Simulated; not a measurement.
# BeH2: one candidate of a structure search, part 2 of 4

The task: take a trial cell of BeH2 to zero force and stress.

DFT PBE, scalar-relativistic, plane waves, PAW. Earlier steps stand in the parts before.

## 3. Coarse relaxation

input.yaml reads:

```yaml
crystal:
  lattice:
    - [-1.143531, 1.143531, 3.6291996]
    - [1.143531, -1.143531, 3.6291996]
    - [1.143531, 1.143531, -3.6291996]
  atoms:
    - { symbol: Be, position: [0.0, 0.0, 0.0] }
    - { symbol: H, position: [0.66991448, 0.66991448, 0.0] }
    - { symbol: H, position: [0.33008552, 0.33008552, 0.0] }
basis:
  ecutwfc: 420
kpoints:
  mp_grid: { grid: [10, 10, 10] }
hamiltonian:
  xc: pbe
scf:
  occupations: { method: gaussian, width: 0.1 }
  lower_state_search: "off"
output:
  forces: true
  stress: true
  eigenvalues: true
relax:
  adjacent_minimum: "off"
  f_tol: 0.04
  max_steps: 70
  cell: { stress_tol: 0.4 }
```

Launch:

```sh
$ dft run input.yaml --threads 1 --pin off --max-ram 2048MiB --backend cpu --events-out ev --progress --plain --runs-dir out
```

Output:

```text
Warning: RAYON_NUM_THREADS=1 ignored (pool sized by the plan → 1); use --threads N
basis.fft_grid_basis auto: the FFT boxes are laid along the combinations [[1, 0, 1], [0, 1, 1], [0, 0, 1]] of the cell's own vectors, 2.287, 2.287 and 3.973 Å long. The dense box has 16×16×27 points. Along the cell's own vectors, as sized, it would have 27×27×27, 2.85 times as many. Of the 16 symmetry operations that the crystal satisfies within crystal.symmetry.tolerance (time reversal apart; of a slab, those that keep its plane) the dense box along the cell's own vectors carries 16, and the one as laid loses 12 of those. basis.fft_grid_basis: typed keeps the cell's own vectors: state it where this run's energies or levels are differenced outside the engine with another run's, or held beside a run that keeps those vectors.
Engine: dft, x86_64-unknown-linux-gnu
Pseudopotentials: kind: paw
Pseudopotential: Be, paw, valence charge 2, recommended cutoff 420 eV (normal), Be.paw
Pseudopotential: H, paw, valence charge 1, recommended cutoff 420 eV (normal), H.paw
Functional definition: PBE
  parameter kappa = 0.804
  parameter beta = 0.06672455060314922
  exchange = pbe_x(kappa = kappa, mu = beta*pi^2/3)
  correlation = pbe_c(beta = beta)
Crystal: 3 atoms, lattice volume = 18.983 Å³
Basis set: ecut = 420 eV, 385 PW (Γ), FFT grids on a1+a3, a2+a3, a3, exchange–correlation on 32×32×54 points (8 copies of the dense FFT grid, shifted against one another)
Bands: 6, of which v1, the nominal top of the filled ones, is band 2 counted from 1 (1 counted from 0)
Symmetry: 16 space group operations
Space group: I4/mmm (ITA 139), of the structure as read, at distance tolerance 2.7e-5 Å
k-points: 102 of 1000
Non-local potential: Be, projectors of the file, l = 0: 2, l = 1: 2, l = 2: 1
Non-local potential: H, projectors of the file, l = 0: 2, l = 1: 1
PAW form: soft (Blöchl's): semilocal exchange-correlation on the pseudo side does not see the compensation charge
PAW one-centre angular grid: Be, 110 points (default); XC on 64 Gauss nodes
PAW one-centre angular grid: H, 110 points (default); XC on 64 Gauss nodes
Initial density: superposition of atomic densities (neutral atoms: chi_scale 0, normalization atom), corrected by the library's trained network
Initial wavefunctions: pseudopotential atomic-orbital guess
Functional: x = pbe(κ = 0.804, μ = 0.2195149727645171), c = pbe(β = 0.06672455060314922)
SCF iter   1: F=—  HF=-122.033501 eV  |F-HF|=—  |Δ(HF+E_count)|=         —  Δρ=7.13e-3  dr2=1.87e-2  ethr=1.77e-3  ⟨swp⟩=5.4  Hψ=5312  notcnv=0
preconditioner: auto → none  [metal: Δε(μ)=0.048 eV  Ē_g=11.633 eV  σ=0.100 eV  W_gap=0.26  n_scr=2 (ndim 8)  ℏωp=17.0 eV  f_vac=0.000  D(μ)=0.79/eV (n_scr^D=2)  sad-step TF]
SCF iter   2: F=—  HF=-122.031040 eV  |F-HF|=—  |Δ(HF+E_count)|=   2.46e-3  Δρ=4.88e-3  dr2=8.69e-3  ethr=4.68e-4  ⟨swp⟩=1.0  Hψ=1428  notcnv=0
SCF iter   3: F=—  HF=-122.028728 eV  |F-HF|=—  |Δ(HF+E_count)|=   2.31e-3  Δρ=4.88e-4  dr2=4.48e-5  ethr=2.17e-4  ⟨swp⟩=1.3  Hψ=656  notcnv=0
SCF iter   4: F=—  HF=-122.028673 eV  |F-HF|=—  |Δ(HF+E_count)|=   5.50e-5  Δρ=3.56e-5  dr2=3.64e-7  ethr=1.12e-6  ⟨swp⟩=1.8  Hψ=725  notcnv=0
iter 5 did not close the SCF: its close was put off for the readings that it lacked (scf_convergence_deferred on its scf_iter line)
SCF iter   5: F=-122.028673 eV  HF=-122.028673 eV  |F-HF|=3.48e-10  |Δ(HF+E_count)|=   5.04e-9  Δρ=2.82e-6  dr2=7.38e-10  ethr=9.10e-9  ⟨swp⟩=1.9  Hψ=744  notcnv=0
SCF iter   6: F=-122.028673 eV  HF=-122.028673 eV  |F-HF|=1.45e-11  |Δ(HF+E_count)|=  4.15e-10  Δρ=4.77e-7  dr2=3.50e-11  ethr=1.84e-11  ⟨swp⟩=1.5  Hψ=1738  notcnv=0
SCF 1 converged in 6 iterations: F = -122.028673 eV  dr2 = 3.50e-11
relax step   1: F+E_penalty+E_count = -122.02867293 eV  Δ(F+E_penalty+E_count) = +0.000e0 eV  max|allowed force component| = 1.109e0 eV/Å  Δτ_max = 0.0000 Å  P = -16.466 GPa  Ω = 18.983 Å³  (6 SCF iters, dr2 threshold 1.00e-7 eV, accepted)
Crystal: 3 atoms, lattice volume = 17.282 Å³
Basis set: ecut = 420 eV, 343 PW (Γ), FFT grids on a1+a3, a2+a3, a3, exchange–correlation on 32×32×54 points (8 copies of the dense FFT grid, shifted against one another)
Initial density: handed on by an earlier stage of this run
Initial wavefunctions: those handed on with the density
iter 1 solved again at ethr=7.65e-4 eV; its pass at ethr=3.10e-3 eV (dr2=3.06e-2 eV) is discarded
SCF iter   1: F=—  HF=-122.421391 eV  |F-HF|=—  |Δ(HF+E_count)|=         —  Δρ=1.37e-2  dr2=3.08e-2  ethr=7.65e-4  ⟨swp⟩=1.0  Hψ=6495  notcnv=0
preconditioner: auto → none  [metal: Δε(μ)=0.056 eV  Ē_g=12.841 eV  σ=0.100 eV  W_gap=0.30  n_scr=2 (ndim 8)  ℏωp=17.9 eV  f_vac=0.000  D(μ)=0.69/eV (n_scr^D=2)]
SCF iter   2: F=—  HF=-122.412297 eV  |F-HF|=—  |Δ(HF+E_count)|=   9.09e-3  Δρ=6.72e-3  dr2=4.43e-3  ethr=7.65e-4  ⟨swp⟩=1.8  Hψ=712  notcnv=0
SCF iter   3: F=—  HF=-122.411429 eV  |F-HF|=—  |Δ(HF+E_count)|=   8.68e-4  Δρ=1.08e-3  dr2=1.94e-4  ethr=1.11e-4  ⟨swp⟩=1.0  Hψ=619  notcnv=0
SCF iter   4: F=—  HF=-122.411349 eV  |F-HF|=—  |Δ(HF+E_count)|=   8.01e-5  Δρ=2.93e-4  dr2=5.81e-6  ethr=4.85e-6  ⟨swp⟩=1.7  Hψ=720  notcnv=0
SCF iter   5: F=-122.411352 eV  HF=-122.411352 eV  |F-HF|=2.35e-9  |Δ(HF+E_count)|=   2.75e-6  Δρ=8.48e-6  dr2=6.11e-9  ethr=7.50e-9  ⟨swp⟩=3.1  Hψ=3264  notcnv=0
SCF 2 converged in 5 iterations: F = -122.411352 eV  dr2 = 6.11e-9
relax step   2: F+E_penalty+E_count = -122.41135190 eV  Δ(F+E_penalty+E_count) = -3.827e-1 eV  max|allowed force component| = 6.347e-2 eV/Å  Δτ_max = 0.1949 Å  P = -7.395 GPa  Ω = 17.282 Å³  energy of the carried Pulay correction = +1.872e-3 eV  (5 SCF iters, dr2 threshold 3.00e-7 eV, accepted)
Crystal: 3 atoms, lattice volume = 15.927 Å³
Basis set: ecut = 420 eV, 311 PW (Γ), FFT grids on a1+a3, a2+a3, a3, exchange–correlation on 32×32×54 points (8 copies of the dense FFT grid, shifted against one another)
iter 1 solved again at ethr=8.53e-4 eV; its pass at ethr=3.10e-3 eV (dr2=3.41e-2 eV) is discarded
SCF iter   1: F=—  HF=-122.509268 eV  |F-HF|=—  |Δ(HF+E_count)|=         —  Δρ=1.04e-2  dr2=3.52e-2  ethr=8.53e-4  ⟨swp⟩=1.0  Hψ=6449  notcnv=0
preconditioner: auto → none  [metal: Δε(μ)=0.048 eV  Ē_g=13.825 eV  σ=0.100 eV  W_gap=0.27  n_scr=2 (ndim 8)  ℏωp=18.6 eV  f_vac=0.000  D(μ)=0.74/eV (n_scr^D=2)]
SCF iter   2: F=—  HF=-122.496133 eV  |F-HF|=—  |Δ(HF+E_count)|=   1.31e-2  Δρ=4.58e-3  dr2=2.17e-3  ethr=8.53e-4  ⟨swp⟩=2.6  Hψ=1102  notcnv=0
SCF iter   3: F=—  HF=-122.495595 eV  |F-HF|=—  |Δ(HF+E_count)|=   5.37e-4  Δρ=1.42e-3  dr2=1.99e-4  ethr=5.41e-5  ⟨swp⟩=1.0  Hψ=619  notcnv=0
SCF iter   4: F=—  HF=-122.495527 eV  |F-HF|=—  |Δ(HF+E_count)|=   6.83e-5  Δρ=1.24e-4  dr2=1.48e-6  ethr=4.97e-6  ⟨swp⟩=1.3  Hψ=660  notcnv=0
SCF iter   5: F=-122.495527 eV  HF=-122.495527 eV  |F-HF|=5.27e-10  |Δ(HF+E_count)|=   2.26e-8  Δρ=3.32e-6  dr2=6.78e-10  ethr=7.50e-9  ⟨swp⟩=5.0  Hψ=3173  notcnv=0
SCF 3 converged in 5 iterations: F = -122.495527 eV  dr2 = 6.78e-10
relax step   3: F+E_penalty+E_count = -122.49552711 eV  Δ(F+E_penalty+E_count) = -8.418e-2 eV  max|allowed force component| = 6.438e-2 eV/Å  Δτ_max = 0.0314 Å  P = +1.809 GPa  Ω = 15.927 Å³  energy of the carried Pulay correction = +3.494e-3 eV  (5 SCF iters, dr2 threshold 3.00e-7 eV, accepted)
Crystal: 3 atoms, lattice volume = 16.172 Å³
Basis set: ecut = 420 eV, 313 PW (Γ), FFT grids on a1+a3, a2+a3, a3, exchange–correlation on 32×32×54 points (8 copies of the dense FFT grid, shifted against one another)
iter 1 solved again at ethr=5.17e-6 eV; its pass at ethr=3.10e-3 eV (dr2=2.07e-4 eV) is discarded
SCF iter   1: F=—  HF=-122.502361 eV  |F-HF|=—  |Δ(HF+E_count)|=         —  Δρ=1.18e-3  dr2=2.07e-4  ethr=5.17e-6  ⟨swp⟩=2.6  Hψ=6112  notcnv=0
preconditioner: auto → none  [metal: Δε(μ)=0.032 eV  Ē_g=13.718 eV  σ=0.100 eV  W_gap=0.18  n_scr=2 (ndim 8)  ℏωp=18.5 eV  f_vac=0.000  D(μ)=0.77/eV (n_scr^D=2)]
SCF iter   2: F=—  HF=-122.502291 eV  |F-HF|=—  |Δ(HF+E_count)|=   7.00e-5  Δρ=3.95e-4  dr2=1.10e-5  ethr=5.16e-6  ⟨swp⟩=1.4  Hψ=661  notcnv=0
SCF iter   3: F=—  HF=-122.502295 eV  |F-HF|=—  |Δ(HF+E_count)|=   3.63e-6  Δρ=1.68e-4  dr2=1.97e-6  ethr=2.76e-7  ⟨swp⟩=1.1  Hψ=624  notcnv=0
SCF iter   4: F=-122.502296 eV  HF=-122.502296 eV  |F-HF|=8.96e-10  |Δ(HF+E_count)|=   9.78e-7  Δρ=5.69e-6  dr2=6.40e-9  ethr=7.50e-9  ⟨swp⟩=3.0  Hψ=2333  notcnv=0
SCF 4 converged in 4 iterations: F = -122.502296 eV  dr2 = 6.40e-9
relax step   4: F+E_penalty+E_count = -122.50229608 eV  Δ(F+E_penalty+E_count) = -6.769e-3 eV  max|allowed force component| = 4.346e-2 eV/Å  Δτ_max = 0.0024 Å  P = +1.164 GPa  Ω = 16.172 Å³  energy of the carried Pulay correction = +3.191e-3 eV  (4 SCF iters, dr2 threshold 3.00e-7 eV, accepted)
Crystal: 3 atoms, lattice volume = 16.981 Å³
Basis set: ecut = 420 eV, 321 PW (Γ), FFT grids on a1+a3, a2+a3, a3, exchange–correlation on 32×32×54 points (8 copies of the dense FFT grid, shifted against one another)
iter 1 solved again at ethr=1.16e-4 eV; its pass at ethr=3.10e-3 eV (dr2=4.65e-3 eV) is discarded
SCF iter   1: F=—  HF=-122.514452 eV  |F-HF|=—  |Δ(HF+E_count)|=         —  Δρ=5.84e-3  dr2=4.84e-3  ethr=1.16e-4  ⟨swp⟩=1.0  Hψ=6227  notcnv=0
preconditioner: auto → none  [metal: Δε(μ)=0.059 eV  Ē_g=13.497 eV  σ=0.100 eV  W_gap=0.32  n_scr=2 (ndim 8)  ℏωp=18.0 eV  f_vac=0.000  D(μ)=0.46/eV (n_scr^D=2)]
SCF iter   2: F=—  HF=-122.513739 eV  |F-HF|=—  |Δ(HF+E_count)|=   7.13e-4  Δρ=2.22e-3  dr2=3.39e-4  ethr=1.16e-4  ⟨swp⟩=1.5  Hψ=676  notcnv=0
SCF iter   3: F=—  HF=-122.513871 eV  |F-HF|=—  |Δ(HF+E_count)|=   1.32e-4  Δρ=1.17e-3  dr2=7.58e-5  ethr=8.48e-6  ⟨swp⟩=1.2  Hψ=635  notcnv=0
SCF iter   4: F=—  HF=-122.513904 eV  |F-HF|=—  |Δ(HF+E_count)|=   3.34e-5  Δρ=3.54e-4  dr2=7.01e-6  ethr=1.89e-6  ⟨swp⟩=1.6  Hψ=680  notcnv=0
SCF iter   5: F=-122.513910 eV  HF=-122.513910 eV  |F-HF|=1.32e-7  |Δ(HF+E_count)|=   5.90e-6  Δρ=5.25e-5  dr2=1.55e-7  ethr=7.50e-9  ⟨swp⟩=3.3  Hψ=2819  notcnv=0
SCF 5 converged in 5 iterations: F = -122.513910 eV  dr2 = 1.55e-7
relax step   5: F+E_penalty+E_count = -122.51390992 eV  Δ(F+E_penalty+E_count) = -1.161e-2 eV  max|allowed force component| = 2.643e-3 eV/Å  Δτ_max = 0.0487 Å  P = +0.392 GPa  Ω = 16.981 Å³  energy of the carried Pulay correction = +2.221e-3 eV  (5 SCF iters, dr2 threshold 3.00e-7 eV, accepted)
Crystal: 3 atoms, lattice volume = 17.221 Å³
iter 1 solved again at ethr=1.84e-5 eV; its pass at ethr=3.10e-3 eV (dr2=7.38e-4 eV) is discarded
SCF iter   1: F=—  HF=-122.515624 eV  |F-HF|=—  |Δ(HF+E_count)|=         —  Δρ=2.01e-3  dr2=7.32e-4  ethr=1.84e-5  ⟨swp⟩=1.0  Hψ=5939  notcnv=0
preconditioner: auto → none  [metal: Δε(μ)=0.025 eV  Ē_g=13.454 eV  σ=0.100 eV  W_gap=0.14  n_scr=2 (ndim 8)  ℏωp=17.9 eV  f_vac=0.000  D(μ)=0.54/eV (n_scr^D=2)]
SCF iter   2: F=—  HF=-122.515475 eV  |F-HF|=—  |Δ(HF+E_count)|=   1.49e-4  Δρ=6.52e-4  dr2=4.12e-5  ethr=1.83e-5  ⟨swp⟩=1.5  Hψ=676  notcnv=0
SCF iter   3: F=—  HF=-122.515464 eV  |F-HF|=—  |Δ(HF+E_count)|=   1.13e-5  Δρ=3.72e-4  dr2=7.98e-6  ethr=1.03e-6  ⟨swp⟩=1.3  Hψ=648  notcnv=0
SCF iter   4: F=-122.515471 eV  HF=-122.515471 eV  |F-HF|=1.27e-7  |Δ(HF+E_count)|=   7.22e-6  Δρ=4.53e-5  dr2=1.24e-7  ethr=7.50e-9  ⟨swp⟩=3.5  Hψ=3192  notcnv=0
SCF 6 converged in 4 iterations: F = -122.515471 eV  dr2 = 1.24e-7
relax step   6: F+E_penalty+E_count = -122.51547087 eV  Δ(F+E_penalty+E_count) = -1.561e-3 eV  max|allowed force component| = 2.617e-2 eV/Å  Δτ_max = 0.0121 Å  P = +0.284 GPa  Ω = 17.221 Å³  energy of the carried Pulay correction = +1.942e-3 eV  (4 SCF iters, dr2 threshold 3.00e-7 eV, accepted)
Crystal: 3 atoms, lattice volume = 18.025 Å³
Basis set: ecut = 420 eV, 345 PW (Γ), FFT grids on a1+a3, a2+a3, a3, exchange–correlation on 32×32×54 points (8 copies of the dense FFT grid, shifted against one another)
iter 1 solved again at ethr=1.46e-4 eV; its pass at ethr=3.10e-3 eV (dr2=5.84e-3 eV) is discarded
SCF iter   1: F=—  HF=-122.520347 eV  |F-HF|=—  |Δ(HF+E_count)|=         —  Δρ=6.20e-3  dr2=6.08e-3  ethr=1.46e-4  ⟨swp⟩=1.0  Hψ=6263  notcnv=0
preconditioner: auto → none  [metal: Δε(μ)=0.170 eV  Ē_g=13.296 eV  σ=0.100 eV  W_gap=0.49  n_scr=2 (ndim 8)  ℏωp=17.5 eV  f_vac=0.000  D(μ)=0.32/eV (n_scr^D=2)]
SCF iter   2: F=—  HF=-122.519390 eV  |F-HF|=—  |Δ(HF+E_count)|=   9.57e-4  Δρ=2.19e-3  dr2=3.64e-4  ethr=1.46e-4  ⟨swp⟩=1.5  Hψ=674  notcnv=0
SCF iter   3: F=—  HF=-122.519589 eV  |F-HF|=—  |Δ(HF+E_count)|=   1.99e-4  Δρ=1.15e-3  dr2=8.80e-5  ethr=9.11e-6  ⟨swp⟩=1.2  Hψ=641  notcnv=0
SCF iter   4: F=—  HF=-122.519710 eV  |F-HF|=—  |Δ(HF+E_count)|=   1.20e-4  Δρ=2.68e-5  dr2=8.17e-8  ethr=7.50e-9  ⟨swp⟩=4.7  Hψ=3805  notcnv=0
SCF iter   5: F=-122.519710 eV  HF=-122.519710 eV  |F-HF|=3.53e-9  |Δ(HF+E_count)|=   1.60e-7  Δρ=4.83e-6  dr2=2.17e-9  ethr=2.04e-9  ⟨swp⟩=1.5  Hψ=1793  notcnv=0
SCF 7 converged in 5 iterations: F = -122.519710 eV  dr2 = 2.17e-9
relax step   7: F+E_penalty+E_count = -122.51970992 eV  Δ(F+E_penalty+E_count) = -4.239e-3 eV  max|allowed force component| = 1.407e-3 eV/Å  Δτ_max = 0.0470 Å  P = +0.161 GPa  Ω = 18.025 Å³  energy of the carried Pulay correction = +1.033e-3 eV  (5 SCF iters, dr2 threshold 3.00e-7 eV, accepted)
Crystal: 3 atoms, lattice volume = 18.764 Å³
Basis set: ecut = 420 eV, 371 PW (Γ), FFT grids on a1+a3, a2+a3, a3, exchange–correlation on 32×32×54 points (8 copies of the dense FFT grid, shifted against one another)
iter 1 solved again at ethr=1.04e-4 eV; its pass at ethr=3.10e-3 eV (dr2=4.16e-3 eV) is discarded
SCF iter   1: F=—  HF=-122.518950 eV  |F-HF|=—  |Δ(HF+E_count)|=         —  Δρ=5.49e-3  dr2=4.34e-3  ethr=1.04e-4  ⟨swp⟩=1.0  Hψ=6313  notcnv=0
preconditioner: auto → none  [metal: Δε(μ)=0.084 eV  Ē_g=13.224 eV  σ=0.100 eV  W_gap=0.44  n_scr=2 (ndim 8)  ℏωp=17.1 eV  f_vac=0.000  D(μ)=0.29/eV (n_scr^D=2)]
SCF iter   2: F=—  HF=-122.518623 eV  |F-HF|=—  |Δ(HF+E_count)|=   3.26e-4  Δρ=2.10e-3  dr2=3.61e-4  ethr=1.04e-4  ⟨swp⟩=1.5  Hψ=667  notcnv=0
SCF iter   3: F=—  HF=-122.518900 eV  |F-HF|=—  |Δ(HF+E_count)|=   2.77e-4  Δρ=9.18e-4  dr2=6.88e-5  ethr=9.02e-6  ⟨swp⟩=1.7  Hψ=696  notcnv=0
SCF iter   4: F=—  HF=-122.519055 eV  |F-HF|=—  |Δ(HF+E_count)|=   1.55e-4  Δρ=2.70e-5  dr2=6.68e-8  ethr=7.50e-9  ⟨swp⟩=4.8  Hψ=3807  notcnv=0
SCF iter   5: F=-122.519055 eV  HF=-122.519055 eV  |F-HF|=2.36e-9  |Δ(HF+E_count)|=   1.78e-7  Δρ=2.99e-6  dr2=9.19e-10  ethr=1.67e-9  ⟨swp⟩=1.7  Hψ=1819  notcnv=0
SCF 8 converged in 5 iterations: F = -122.519055 eV  dr2 = 9.19e-10
relax step   8: F+E_penalty+E_count = -122.51905500 eV  Δ(F+E_penalty+E_count) = +6.549e-4 eV  max|allowed force component| = 5.471e-2 eV/Å  Δτ_max = 0.0428 Å  P = +0.392 GPa  Ω = 18.764 Å³  energy of the carried Pulay correction = +2.318e-4 eV  (5 SCF iters, dr2 threshold 3.00e-7 eV, accepted)
Crystal: 3 atoms, lattice volume = 18.668 Å³
Basis set: ecut = 420 eV, 369 PW (Γ), FFT grids on a1+a3, a2+a3, a3, exchange–correlation on 32×32×54 points (8 copies of the dense FFT grid, shifted against one another)
iter 1 solved again at ethr=1.14e-5 eV; its pass at ethr=3.10e-3 eV (dr2=4.57e-4 eV) is discarded
SCF iter   1: F=—  HF=-122.519805 eV  |F-HF|=—  |Δ(HF+E_count)|=         —  Δρ=1.56e-3  dr2=4.42e-4  ethr=1.14e-5  ⟨swp⟩=1.0  Hψ=5969  notcnv=0
preconditioner: auto → none  [insulator: Δε(μ)=0.117 eV  Ē_g=13.189 eV  σ=0.100 eV  W_gap=0.59  n_scr=2 (ndim 8)  ℏωp=17.2 eV  f_vac=0.000  D(μ)=0.25/eV (n_scr^D=2)  ε∞_Penn≈2.7]
SCF iter   2: F=—  HF=-122.519714 eV  |F-HF|=—  |Δ(HF+E_count)|=   9.09e-5  Δρ=5.79e-4  dr2=2.44e-5  ethr=1.10e-5  ⟨swp⟩=1.6  Hψ=681  notcnv=0
SCF iter   3: F=—  HF=-122.519802 eV  |F-HF|=—  |Δ(HF+E_count)|=   8.79e-5  Δρ=2.81e-4  dr2=5.52e-6  ethr=6.11e-7  ⟨swp⟩=1.1  Hψ=632  notcnv=0
SCF iter   4: F=-122.519807 eV  HF=-122.519807 eV  |F-HF|=1.17e-8  |Δ(HF+E_count)|=   4.98e-6  Δρ=8.34e-6  dr2=7.44e-9  ethr=7.50e-9  ⟨swp⟩=3.5  Hψ=3182  notcnv=0
SCF 9 converged in 4 iterations: F = -122.519807 eV  dr2 = 7.44e-9
relax step   9: F+E_penalty+E_count = -122.51980699 eV  Δ(F+E_penalty+E_count) = -7.520e-4 eV  max|allowed force component| = 7.753e-3 eV/Å  Δτ_max = 0.0133 Å  P = -0.131 GPa  Ω = 18.668 Å³  energy of the carried Pulay correction = +3.344e-4 eV  (4 SCF iters, dr2 threshold 3.00e-7 eV, accepted)
Basis set: ecut = 420 eV, 369 PW (Γ), FFT grids on a1+a3, a2+a3, a3, exchange–correlation on 30×30×60 points (8 copies of the dense FFT grid, shifted against one another)
Initial wavefunctions: pseudopotential atomic-orbital guess (no wavefunctions were taken with the density)
iter 1 solved again at ethr=3.59e-7 eV; its pass at ethr=3.10e-3 eV (dr2=1.44e-5 eV) is discarded
SCF iter   1: F=—  HF=-122.522574 eV  |F-HF|=—  |Δ(HF+E_count)|=         —  Δρ=7.84e-4  dr2=8.47e-6  ethr=3.59e-7  ⟨swp⟩=2.5  Hψ=7147  notcnv=0
preconditioner: auto → none  [insulator: Δε(μ)=0.112 eV  Ē_g=13.189 eV  σ=0.100 eV  W_gap=0.57  n_scr=2 (ndim 8)  ℏωp=17.2 eV  f_vac=0.000  D(μ)=0.26/eV (n_scr^D=2)  ε∞_Penn≈2.7]
SCF iter   2: F=—  HF=-122.522836 eV  |F-HF|=—  |Δ(HF+E_count)|=   2.61e-4  Δρ=4.00e-4  dr2=2.19e-6  ethr=2.12e-7  ⟨swp⟩=2.5  Hψ=804  notcnv=0
SCF iter   3: F=—  HF=-122.522936 eV  |F-HF|=—  |Δ(HF+E_count)|=   1.01e-4  Δρ=4.87e-6  dr2=1.37e-9  ethr=4.80e-11  ⟨swp⟩=3.9  Hψ=2455  notcnv=0
SCF iter   4: F=-122.522936 eV  HF=-122.522936 eV  |F-HF|=3.63e-10  |Δ(HF+E_count)|=   8.37e-9  Δρ=7.00e-7  dr2=3.01e-11  ethr=3.42e-11  ⟨swp⟩=2.0  Hψ=1928  notcnv=0
SCF 10 converged in 4 iterations: F = -122.522936 eV  dr2 = 3.01e-11
relax step  10: F+E_penalty+E_count = -122.52293647 eV  Δ(F+E_penalty+E_count) = -3.129e-3 eV  max|allowed force component| = 1.025e-2 eV/Å  Δτ_max = 0.0000 Å  P = +0.008 GPa  Ω = 18.668 Å³  stress off target by 1.28e-1 GPa  SCF on the basis re-selected at this cell (its energy is not comparable with the rows above)  (4 SCF iters)
basis re-selected at this cell: Δ(F+E_penalty+E_count) = -3.129e-3 eV, ΔP = +0.140 GPa vs the last step (what re-selecting the basis moved, of the pressure what is left beyond the Pulay correction that the steps carried, after the strain that the cell walked since its last selection, with what the two solves' SCF thresholds leave and, on support functions, any second-order correction that the steps lacked; it is no measure of the basis error at this ecutwfc). The dense FFT grid was sized anew with the basis: this SCF ran on 15×15×30 points, the steps before it on 16×16×27, so part of this shift can come from that change (see relax.cell in the input reference). This SCF's stress stands 1.28e-1 GPa from its target on what of the cell is left free (relax.cell.stress_tol is 4.00e-1 GPa) and its largest allowed force component is 1.03e-2 eV/Å (relax.f_tol is 4.00e-2 eV/Å): within both
SCF converged after 4 iterations
Free energy (F): -122.522936 eV
Harris-Foulkes:  -122.522936 eV  (|F-HF|=3.63e-10)
Internal energy: -122.521638 eV  (E = F + TS)
E sigma→0 (E₀):  -122.522287 eV
Entropy (-TS):   -0.001298 eV (-0.433 meV/atom)
Fermi energy:    4.047201 eV
--- Per-component energies (eV) ---
  E_band       = -8.249002
  E_kinetic    = 46.330848
  E_local      = -33.384341  (includes V_loc(G=0)·N_el)
  E_nonlocal   = 7.126971
  E_hartree    = 8.627382
  E_xc         = -36.999907
  E_vxc        = -43.131255  (∫ρ·V_xc dr)
  E_paw        = -60.346371  (= ΣΔE_a)
  E_vpaw       = -2.443639  (= ΣTr[D̂ρ^β])
  E_aug_tail   = -0.002350  (compensation charges beyond the density's cutoff)
  E_ewald      = -53.873869
  E_smearing   = -0.001298  (= −TS)
  E_closure    = 0.000000  (closes the sum)
  Σ components = -122.522936   (vs F -122.522936, Δ=0.00e0)
--- Forces (eV/Å), atoms counted from 1 ---
  atom   1  Be     0.00000000     0.00000000    -0.00000000
  atom   2  H      0.00000000     0.00000000    -0.01025211
  atom   3  H      0.00000000    -0.00000000     0.01025211
  max |Σ_I F_I| component: 5.20e-18 eV/Å
--- Stress (GPa, compression-positive) ---
       -0.051464       0.000000      -0.000000
        0.000000      -0.051464      -0.000000
        0.000000       0.000000       0.127724
  P = ⅓ Tr σ = 0.0083 GPa (0.083 kbar)
--- Band table (eV; the first three rows and the last of 102) ---
  k-point 0: bands = ["-8.5904", "-3.1715", "5.0948", "18.0320", "18.0320", "19.3228"]
  k-point 1: bands = ["-8.0812", "-2.5469", "5.6013", "14.6581", "16.6357", "17.6835"]
  k-point 2: bands = ["-6.5587", "-0.7054", "7.1339", "10.4127", "14.1090", "14.5235"]
  k-point 101: bands = ["-7.9322", "-4.9966", "11.5338", "11.7795", "17.9521", "17.9521"]
--- Relaxed structure (9 steps of the walk, 9 accepted, 1 SCFs on fresh bases) ---
  F+E_penalty+E_count = -122.52293647 eV   max|allowed force component| = 1.025e-2 eV/Å   (the final SCF, on the basis selected at the relaxed cell)
  cell:  # Å, volume = 18.6676 Å³
    - [-1.0559406534371893, 1.0559406534371893, 4.185513629030549]
    - [1.0559406534371893, -1.0559406534371893, 4.185513629030549]
    - [1.0559406534371893, 1.0559406534371893, -4.185513629030549]
  atoms:
    - { symbol: Be, position: [5.735887800638379e-18, 5.735887800638379e-18, -9.638072805468124e-35] }
    - { symbol: H, position: [0.6194925868020366, 0.6194925868020366, 2.515390434580026e-34] }
    - { symbol: H, position: [0.3805074131979632, 0.3805074131979632, 2.713252470544211e-34] }
```

Wall time 5.3 s (1 thread of AMD EPYC 9R45 (Zen 5), shared host); peak memory 0.37 GiB.

Relaxation path:

```csv
step,E - E(step 1) (eV/cell),largest force component (eV/Å),pressure (GPa),volume (Å³)
1,0.0000,1.1092,-16.47,18.98
2,-0.3827,0.0635,-7.39,17.28
3,-0.4669,0.0644,1.81,15.93
4,-0.4736,0.0435,1.16,16.17
5,-0.4852,0.0026,0.39,16.98
6,-0.4868,0.0262,0.28,17.22
7,-0.4910,0.0014,0.16,18.02
8,-0.4904,0.0547,0.39,18.76
9,-0.4911,0.0078,-0.13,18.67
10,-0.4943,0.0103,0.01,18.67
```

Step 1 is the start. Step 10 repeats the geometry before it on a plane-wave basis chosen anew for that cell, so its energy need not be comparable with the rows above. The walk judges its steps with a correction for the finite basis (Pulay term) that this column leaves out, so accepted steps can climb here and lower ones be refused.

Lengths and angles in the start's conventional setting:

|  | before | after | change |
| --- | --- | --- | --- |
| a (Å) | 2.287 | 2.112 | -7.7 % |
| b (Å) | 2.287 | 2.112 | -7.7 % |
| c (Å) | 7.258 | 8.371 | +15.3 % |
| volume (Å³/atom) | 6.33 | 6.22 | -1.7 % |
| shortest distance (Å) | 1.992 | 1.797 | -9.8 % |
| space group (0.01 Å) | I4/mmm | I4/mmm | same |

The run keeps the 16 symmetry operations of the start, so it could not have lowered the symmetry.

(Part 2 of 4 ends here.)
